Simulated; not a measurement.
# Ga₂HCl (singlet): correlated methods under varied settings at a displaced geometry (v2)

What do other methods and options give for Ga₂HCl (singlet) at this geometry, and how long do they take?

Method: the settings change from run to run; program: unnamed code, Gaussian basis.

29 further runs of the same task are left out: 20 that didn't finish, 9 set aside as unsound or not needed.

### 1 The system

The geometry is a PBE0/def2-TZVP stationary point (not a proven minimum) with its atoms shifted at random (size 0.100 Å). No spin-orbit coupling is included. The filled d shell of Ga may be among the frozen orbitals whatever the setting's name suggests; the logs give the count.

4 atoms, charge 0, spin multiplicity 1.

Atoms are counted from 1 here; the program's logs count them from 0.

Bond lengths: Cl1–Ga2 2.183 Å, Ga2–Ga3 2.691 Å, Ga2–H4 1.969 Å, Ga3–H4 1.790 Å. Angles: Cl1–Ga2–Ga3 147.6°, Cl1–Ga2–H4 106.0°, Ga3–Ga2–H4 41.7°, Ga2–Ga3–H4 47.0°, Ga2–H4–Ga3 91.3°.

### 2 HF/cc-pVDZ

in.yaml

```yaml
crystal:
  periodic: [false, false, false]
  atoms:
    - {symbol: Cl, position_ang: [0.099589, 0.408495, 2.677044]}
    - {symbol: Ga, position_ang: [-0.063834, -0.368886, 0.643805]}
    - {symbol: Ga, position_ang: [0.011637, 0.143976, -1.997127]}
    - {symbol: H, position_ang: [0.107721, 1.189617, -0.547244]}
basis:
  gaussian: {orbitals: cc-pVDZ}
magnetization: {spin_polarized: true, initial_magnetization: 0}
hamiltonian: {xc: hf}
output: {forces: true, orbitals: {seedname: orbitals}}
```

Launch:

```sh
> dft run in.yaml --threads 1 --pin off --events-out ev --progress --plain --max-ram 2393MiB
```

The program printed:

```text
Functional definition: HF
  name "HF"
  cite "Fock, Z. Phys. 61, 126 (1930) doi:10.1007/BF01340294"
  parent pbe
  exchange = exact_x
  correlation = 0
884 factors; integrals over basis functions are off by at most 1.0e-3 eV
mean field evaluation 1: about -117186.2518 eV, gradient 1.0e1 eV
mean field evaluation 2: about -117186.2590 eV, gradient 1.0e1 eV
mean field evaluation 4: about -117187.2917 eV, gradient 9.6e-1 eV
mean field evaluation 8: about -117187.3138 eV, gradient 2.4e-3 eV
mean field evaluation 16: about -117187.2778 eV, gradient 3.7e-1 eV
mean field evaluation 32: about -117186.6611 eV, gradient 2.9e0 eV
mean field evaluation 64: about -117187.1752 eV, gradient 1.0e0 eV
mean field -117187.31376492 eV, -4306.5543484466 hartree, gradient 7.9e-6 eV, S^2 0.000000; 0 other end points of the search recorded, 0 dependent functions left out
the calculation of the forces begins
reference -117187.31376492 eV, -4306.5543484466 hartree; 40, 40 occupied and 37, 37 virtual orbitals, 884 factors
Total energy: -117187.31376492 eV, -4306.5543484466 hartree
Atom 0 at     0.099589     0.408495     2.677044 Å, force     0.033853     0.217823     0.400553 eV/Å
Atom 1 at    -0.063834    -0.368886     0.643805 Å, force    -0.073432    -0.549947     0.063818 eV/Å
Atom 2 at     0.011637     0.143976    -1.997127 Å, force    -0.004952    -0.006297    -0.448321 eV/Å
Atom 3 at     0.107721     1.189617    -0.547244 Å, force     0.044531     0.338421    -0.016050 eV/Å
Dipole moment:    -0.027138    -0.060168    -0.612125 e Å
```

It took 19 s on 1 thread of Intel Xeon at 2.50GHz, shared host.

From the report: ⟨S²⟩ of the determinant 0.000 (pure singlet: 0.00).

### 3 CCSD(T) on UHF/cc-pVDZ

in.yaml, as its differences from that of step 2:

```diff
@@ -10,3 +10,4 @@
 magnetization: {spin_polarized: true, initial_magnetization: 0}
-hamiltonian: {xc: hf}
-output: {forces: true, orbitals: {seedname: orbitals}}
+correlation: {method: ccsd_t, electrons: outside_noble_gas}
+scf: {lower_state_search: off}
+output: {forces: true}
```

The command is unchanged.

The program printed:

```text
Functional definition: HF
  name "HF"
  cite "Fock, Z. Phys. 61, 126 (1930) doi:10.1007/BF01340294"
  parent pbe
  exchange = exact_x
  correlation = 0
these checks for a lower state are left out or cut short: starts, cluster_reference, orbital_swaps, neighbouring_geometries, increment
884 factors; integrals over basis functions are off by at most 1.0e-3 eV
mean field evaluation 1: about -117186.2518 eV, gradient 1.0e1 eV
mean field evaluation 2: about -117186.2590 eV, gradient 1.0e1 eV
mean field evaluation 4: about -117187.2917 eV, gradient 9.6e-1 eV
mean field evaluation 8: about -117187.3138 eV, gradient 2.4e-3 eV
mean field -117187.31376492 eV, -4306.5543484466 hartree, gradient 3.1e-6 eV, S^2 0.000000; 0 other end points of the search recorded, 0 dependent functions left out
33 core orbitals not correlated: weight in the atoms' cores, before any rotation towards them, 0.989 or more for the frozen orbitals, at most 0.018 for the correlated occupied ones
reference -117187.31376492 eV, -4306.5543484466 hartree; 7, 7 occupied and 37, 37 virtual orbitals, 884 factors
second order -6.53967161 eV of doubles, -0.00000000 eV of singles
cycle   1  -7.25755070 eV  change   -7.2e-1 eV  update   8.7e-2
cycle   2  -7.53570562 eV  change   -2.8e-1 eV  update   3.2e-2
cycle   3  -7.57977126 eV  change   -4.4e-2 eV  update   1.4e-2
cycle   4  -7.57861451 eV  change    1.2e-3 eV  update   4.2e-3
cycle   5  -7.57815452 eV  change    4.6e-4 eV  update   1.4e-3
cycle   6  -7.57798408 eV  change    1.7e-4 eV  update   5.6e-4
cycle   7  -7.57786614 eV  change    1.2e-4 eV  update   2.1e-4
cycle   8  -7.57788415 eV  change   -1.8e-5 eV  update   9.4e-5
cycle   9  -7.57791120 eV  change   -2.7e-5 eV  update   3.8e-5
cycle  10  -7.57790015 eV  change    1.1e-5 eV  update   1.7e-5
cycle  11  -7.57789619 eV  change    4.0e-6 eV  update   7.6e-6
cycle  12  -7.57789700 eV  change   -8.2e-7 eV  update   3.0e-6
cycle  13  -7.57789830 eV  change   -1.3e-6 eV  update   1.5e-6
cycle  14  -7.57789970 eV  change   -1.4e-6 eV  update   8.1e-7
cycle  15  -7.57789997 eV  change   -2.7e-7 eV  update   3.9e-7
cycle  16  -7.57789989 eV  change    7.9e-8 eV  update   1.9e-7
cycle  17  -7.57789977 eV  change    1.2e-7 eV  update   9.7e-8
perturbative correction -0.21213746 eV, -0.0077959080 hartree
the calculation of the forces begins
Total energy: -117195.10380216 eV, -4306.8406270348 hartree
Atom 0 at     0.099589     0.408495     2.677044 Å, force     0.035354     0.197767     0.423992 eV/Å
Atom 1 at    -0.063834    -0.368886     0.643805 Å, force    -0.063806    -0.438282    -0.099429 eV/Å
Atom 2 at     0.011637     0.143976    -1.997127 Å, force    -0.008774    -0.077222    -0.386209 eV/Å
Atom 3 at     0.107721     1.189617    -0.547244 Å, force     0.037226     0.317736     0.061646 eV/Å
Dipole moment:    -0.021754    -0.048138    -0.543536 e Å
Checks for a lower state left out: starts, cluster_reference, orbital_swaps, neighbouring_geometries, increment
```

Wall time 32 s (1 thread of Intel Xeon at 2.50GHz, shared host); peak memory 0.29 GiB.

From the report: ⟨S²⟩ of the determinant 0.000 (pure singlet: 0.00); correlation -7.7900 eV; T1 0.015; largest double amplitude 0.08.

### 4 MP2 on UHF/cc-pVDZ

in.yaml, as its differences from that of step 3:

```diff
@@ -10,4 +10,2 @@
 magnetization: {spin_polarized: true, initial_magnetization: 0}
-correlation: {method: ccsd_t, electrons: outside_noble_gas}
-scf: {lower_state_search: off}
-output: {forces: true}
+correlation: {method: mp2, electrons: outside_noble_gas}
```

Same command.

The program printed:

```text
Functional definition: HF
  name "HF"
  cite "Fock, Z. Phys. 61, 126 (1930) doi:10.1007/BF01340294"
  parent pbe
  exchange = exact_x
  correlation = 0
884 factors; integrals over basis functions are off by at most 1.0e-3 eV
mean field evaluation 1: about -117186.2518 eV, gradient 1.0e1 eV
mean field evaluation 2: about -117186.2590 eV, gradient 1.0e1 eV
mean field evaluation 4: about -117187.2917 eV, gradient 9.6e-1 eV
mean field evaluation 8: about -117187.3138 eV, gradient 2.4e-3 eV
mean field evaluation 16: about -117186.7127 eV, gradient 2.8e0 eV
mean field evaluation 32: about -117187.3121 eV, gradient 1.8e-1 eV
mean field -117187.31376492 eV, -4306.5543484466 hartree, gradient 3.1e-6 eV, S^2 0.000000; 6 other end points of the search recorded, 0 dependent functions left out
33 core orbitals not correlated: weight in the atoms' cores, before any rotation towards them, 0.989 or more for the frozen orbitals, at most 0.018 for the correlated occupied ones
reference -117187.31376492 eV, -4306.5543484466 hartree; 7, 7 occupied and 37, 37 virtual orbitals, 884 factors
second order -6.53967161 eV of doubles, -0.00000000 eV of singles
Total energy: -117193.85343653 eV, -4306.7946769455 hartree
```

Wall time 17 s (1 thread of Intel Xeon at 2.50GHz, shared host).

From the report: ⟨S²⟩ of the determinant 0.000 (pure singlet: 0.00).

### 5 CISD/def2-SVP

in.yaml, as its differences from that of step 4:

```diff
@@ -8,4 +8,4 @@
 basis:
-  gaussian: {orbitals: cc-pVDZ}
-magnetization: {spin_polarized: true, initial_magnetization: 0}
-correlation: {method: mp2, electrons: outside_noble_gas}
+  gaussian: {orbitals: def2-SVP, fitting: {mean_field: def2-universal-jkfit}}
+correlation: {active_space: {ras: {orbitals: [7, 0, 47], electrons: 14, max_holes: 2, max_particles: 2}, fixed_orbitals: true}}
+output: {forces: true}
```

Launched as before.

The program printed:

```text
Functional definition: HF
  name "HF"
  cite "Fock, Z. Phys. 61, 126 (1930) doi:10.1007/BF01340294"
  parent pbe
  exchange = exact_x
  correlation = 0
678 factors; integrals over basis functions are off by at most 4.3e-1 eV
mean field evaluation 1: about -117170.4233 eV, gradient 1.4e1 eV
mean field evaluation 2: about -117171.2989 eV, gradient 6.5e0 eV
mean field evaluation 4: about -117171.4332 eV, gradient 6.9e-1 eV
mean field -117171.43798302 eV, -4305.9709242228 hartree, gradient 1.6e-6 eV, S^2 0.000000; 0 other end points of the search recorded, 0 dependent functions left out
reference -117171.43798302 eV, -4305.9709242228 hartree; 40, 40 occupied and 47, 47 virtual orbitals, 678 factors
state -117178.14502193 eV, -4306.2174033565 hartree
the calculation of the forces begins
mean field evaluation 8: about -117171.4380 eV, gradient 1.6e-6 eV
Total energy: -117178.14502193 eV, -4306.2174033565 hartree
Atom 0 at     0.099589     0.408495     2.677044 Å, force     0.022113     0.146361     0.250645 eV/Å
Atom 1 at    -0.063834    -0.368886     0.643805 Å, force    -0.048372    -0.367639     0.006114 eV/Å
Atom 2 at     0.011637     0.143976    -1.997127 Å, force    -0.004890    -0.014032    -0.248357 eV/Å
Atom 3 at     0.107721     1.189617    -0.547244 Å, force     0.031149     0.235310    -0.008402 eV/Å
Dipole moment:    -0.018949    -0.026979    -0.481538 e Å
```

Run time: 29 s. Hardware: 1 thread of Intel Xeon at 2.50GHz, shared host; peak memory 0.44 GiB.

From the report: 154,302 determinants.

### 6 MP2 on RHF/cc-pVDZ

in.yaml

```yaml
crystal:
  periodic: [false, false, false]
  atoms:
    - {symbol: Cl, position_ang: [0.099589, 0.408495, 2.677044]}
    - {symbol: Ga, position_ang: [-0.063834, -0.368886, 0.643805]}
    - {symbol: Ga, position_ang: [0.011637, 0.143976, -1.997127]}
    - {symbol: H, position_ang: [0.107721, 1.189617, -0.547244]}
basis:
  gaussian: {orbitals: cc-pVDZ}
magnetization: {spin_polarized: false}
correlation: {method: mp2, electrons: outside_noble_gas}
accuracy: high
```

The command is unchanged.

The program printed:

```text
Functional definition: HF
  name "HF"
  cite "Fock, Z. Phys. 61, 126 (1930) doi:10.1007/BF01340294"
  parent pbe
  exchange = exact_x
  correlation = 0
1652 factors; integrals over basis functions are off by at most 4.4e-9 eV
mean field evaluation 1: about -117186.2467 eV, gradient 1.4e1 eV
mean field evaluation 2: about -117186.2583 eV, gradient 1.4e1 eV
mean field evaluation 4: about -117187.2927 eV, gradient 1.4e0 eV
mean field evaluation 8: about -117187.3140 eV, gradient 5.0e-4 eV
mean field -117187.31402701 eV, -4306.5543580784 hartree, gradient 2.4e-8 eV, S^2 0.000000; 0 other end points of the search recorded, 0 dependent functions left out
33 core orbitals not correlated: weight in the atoms' cores, before any rotation towards them, 0.989 or more for the frozen orbitals, at most 0.018 for the correlated occupied ones
reference -117187.31402701 eV, -4306.5543580784 hartree; 7, 7 occupied and 37, 37 virtual orbitals, 1652 factors
second order -6.53970668 eV of doubles, -0.00000000 eV of singles
Total energy: -117193.85373370 eV, -4306.7946878662 hartree
```

It took 13 s on 1 thread of Intel Xeon at 2.50GHz, shared host; peak memory 0.25 GiB.

[end of part 1 of 2]
